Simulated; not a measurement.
Molecular dynamics of Ba₄Al₄Si₄H₃, charge -1

The input (input.yaml):

```yaml
accuracy: low
crystal:
  lattice:
    - [-2.188785, 3.791087, 5.315178]
    - [4.37757, 0.0, 5.315178]
    - [4.37757, 7.582173, 0.0]
  atoms:
    - { symbol: Ba, position: [-0.02536406, -0.00425875, 0.99474502] }
    - { symbol: Al, position: [0.11397963, 0.36253459, 0.10463522] }
    - { symbol: Si, position: [0.4404376, 0.08330747, 0.10015122] }
    - { symbol: H, position: [0.93373398, 0.19856007, 0.2120734] }
    - { symbol: Ba, position: [-0.00791829, -0.01707132, 0.50925119] }
    - { symbol: Al, position: [0.06264175, 0.42620974, 0.62813686] }
    - { symbol: Si, position: [0.43235399, 0.10301898, 0.62725745] }
    - { symbol: Ba, position: [0.51331974, 0.47493236, 0.25057943] }
    - { symbol: Al, position: [0.60331599, 0.89450338, 0.37114487] }
    - { symbol: Si, position: [1.01508564, 0.56637971, 0.33604074] }
    - { symbol: H, position: [0.43021054, 0.76394778, 0.4757905] }
    - { symbol: Ba, position: [0.5264534, 0.50782449, 0.7524326] }
    - { symbol: Al, position: [0.56024605, 0.90395207, 0.87281132] }
    - { symbol: Si, position: [0.95784815, 0.60524628, 0.86127536] }
    - { symbol: H, position: [0.41729676, 0.73339967, 0.96673743] }
total_charge: -1
basis:
  ecutwfc: 420.0
kpoints:
  mp_grid: { grid: [2, 2, 1] }
hamiltonian:
  xc: pbe
scf:
  occupations: { method: fermi_dirac, width: 0.05 }
  lower_state_search: "off"
md:
  timestep: 0.5
  n_steps: 400
  ensemble: nve
  temperature: 910.0
  initial_velocities: maxwell_boltzmann
  seed: 452429
```

Launched with:

```bash
$ dft run input.yaml --threads 1 --pin off --max-ram 3072MiB --backend cpu --events-out ev --progress --plain --runs-dir out
```

It goes on from the last frame of an earlier run, with new velocities.

Output, in part (step lines):

```
md step     0: t =     0.00 fs  T =   910.0 K  F+E_penalty+E_count = -28535.98094005 eV  E_kin = 1.646772 eV  conserved = -28534.33416766 eV  (9 SCF iters)
md step     1: t =     0.50 fs  T =   905.7 K  F+E_penalty+E_count = -28535.97324647 eV  E_kin = 1.639076 eV  conserved = -28534.33417063 eV  (6 SCF iters)
md step     2: t =     1.00 fs  T =   900.0 K  F+E_penalty+E_count = -28535.96276580 eV  E_kin = 1.628597 eV  conserved = -28534.33416903 eV  (6 SCF iters)
md step     3: t =     1.50 fs  T =   892.6 K  F+E_penalty+E_count = -28535.94950398 eV  E_kin = 1.615343 eV  conserved = -28534.33416144 eV  (6 SCF iters)
md step     4: t =     2.00 fs  T =   883.8 K  F+E_penalty+E_count = -28535.93355642 eV  E_kin = 1.599409 eV  conserved = -28534.33414725 eV  (6 SCF iters)
md step     5: t =     2.50 fs  T =   873.6 K  F+E_penalty+E_count = -28535.91511805 eV  E_kin = 1.580992 eV  conserved = -28534.33412638 eV  (3 SCF iters)
md step     6: t =     3.00 fs  T =   862.3 K  F+E_penalty+E_count = -28535.89448967 eV  E_kin = 1.560390 eV  conserved = -28534.33409986 eV  (3 SCF iters)
md step     7: t =     3.50 fs  T =   849.9 K  F+E_penalty+E_count = -28535.87208105 eV  E_kin = 1.538014 eV  conserved = -28534.33406741 eV  (3 SCF iters)
[... lines left out ...]
md step   400: t =   200.00 fs  T =   771.8 K  F+E_penalty+E_count = -28535.73058387 eV  E_kin = 1.396636 eV  conserved = -28534.33394769 eV  (6 SCF iters)
```

The steps, from the saved trajectory:

```csv
time (fs),T (K),potential energy less start (eV),conserved less start (meV/atom)
0.0,910,0.000,0.00
6.5,774,0.246,0.03
13.0,854,0.101,0.02
19.5,1023,-0.204,0.00
26.0,943,-0.060,0.02
32.5,922,-0.021,0.02
39.0,1035,-0.226,0.00
45.5,969,-0.107,0.01
52.0,897,0.023,0.02
58.5,942,-0.057,0.01
65.0,942,-0.058,0.01
71.5,779,0.236,0.01
78.0,668,0.439,0.01
84.5,644,0.482,0.01
91.0,594,0.572,0.01
97.5,586,0.587,0.02
104.0,705,0.371,0.00
110.5,712,0.359,0.02
117.0,794,0.209,0.01
123.5,791,0.216,0.01
130.0,803,0.193,0.01
136.5,853,0.104,0.01
143.0,793,0.212,0.02
149.5,873,0.067,0.01
156.0,962,-0.094,0.01
162.5,982,-0.129,0.00
169.0,838,0.131,0.02
175.5,776,0.243,0.01
182.0,736,0.315,0.01
188.5,687,0.403,0.02
195.0,671,0.434,0.03
```

All steps were run. The conserved energy stayed within 0.035 meV per atom of its start (net change 0.015 meV per atom), so the integration is sound. A run of 0.2 ps of so small a system gives no equilibrium averages. Limits of this set-up: coarse k mesh, low accuracy level, charged cell in a uniform background, uncorrected.

Mean squared displacements from the first frame to the last, about the centre of mass: Ba 0.13 Å², Al 0.13 Å², Si 0.12 Å², H 0.13 Å².

Last frame:

```xyz
15
Lattice="-2.1888 3.7911 5.3152 4.3776 0.0000 5.3152 4.3776 7.5822 0.0000" Properties=species:S:1:pos:R:3
Ba 4.321 7.699 0.022
Al 1.722 1.383 2.423
Si -0.367 2.729 2.625
H -0.349 5.296 6.069
Ba 2.262 3.732 0.012
Al 4.290 5.135 2.233
Si 2.095 6.434 2.721
Ba 2.227 3.763 5.527
Al 4.016 5.377 8.035
Si 1.911 6.519 8.073
H 4.060 5.313 6.181
Ba 4.409 7.386 5.113
Al 6.255 8.839 8.017
Si 4.099 10.257 8.035
H 6.177 8.746 6.124
```

The run took 5.4 min on 1 thread of AMD EPYC 9R45 (Zen 5), with other jobs on the host, peak memory 0.69 GiB.
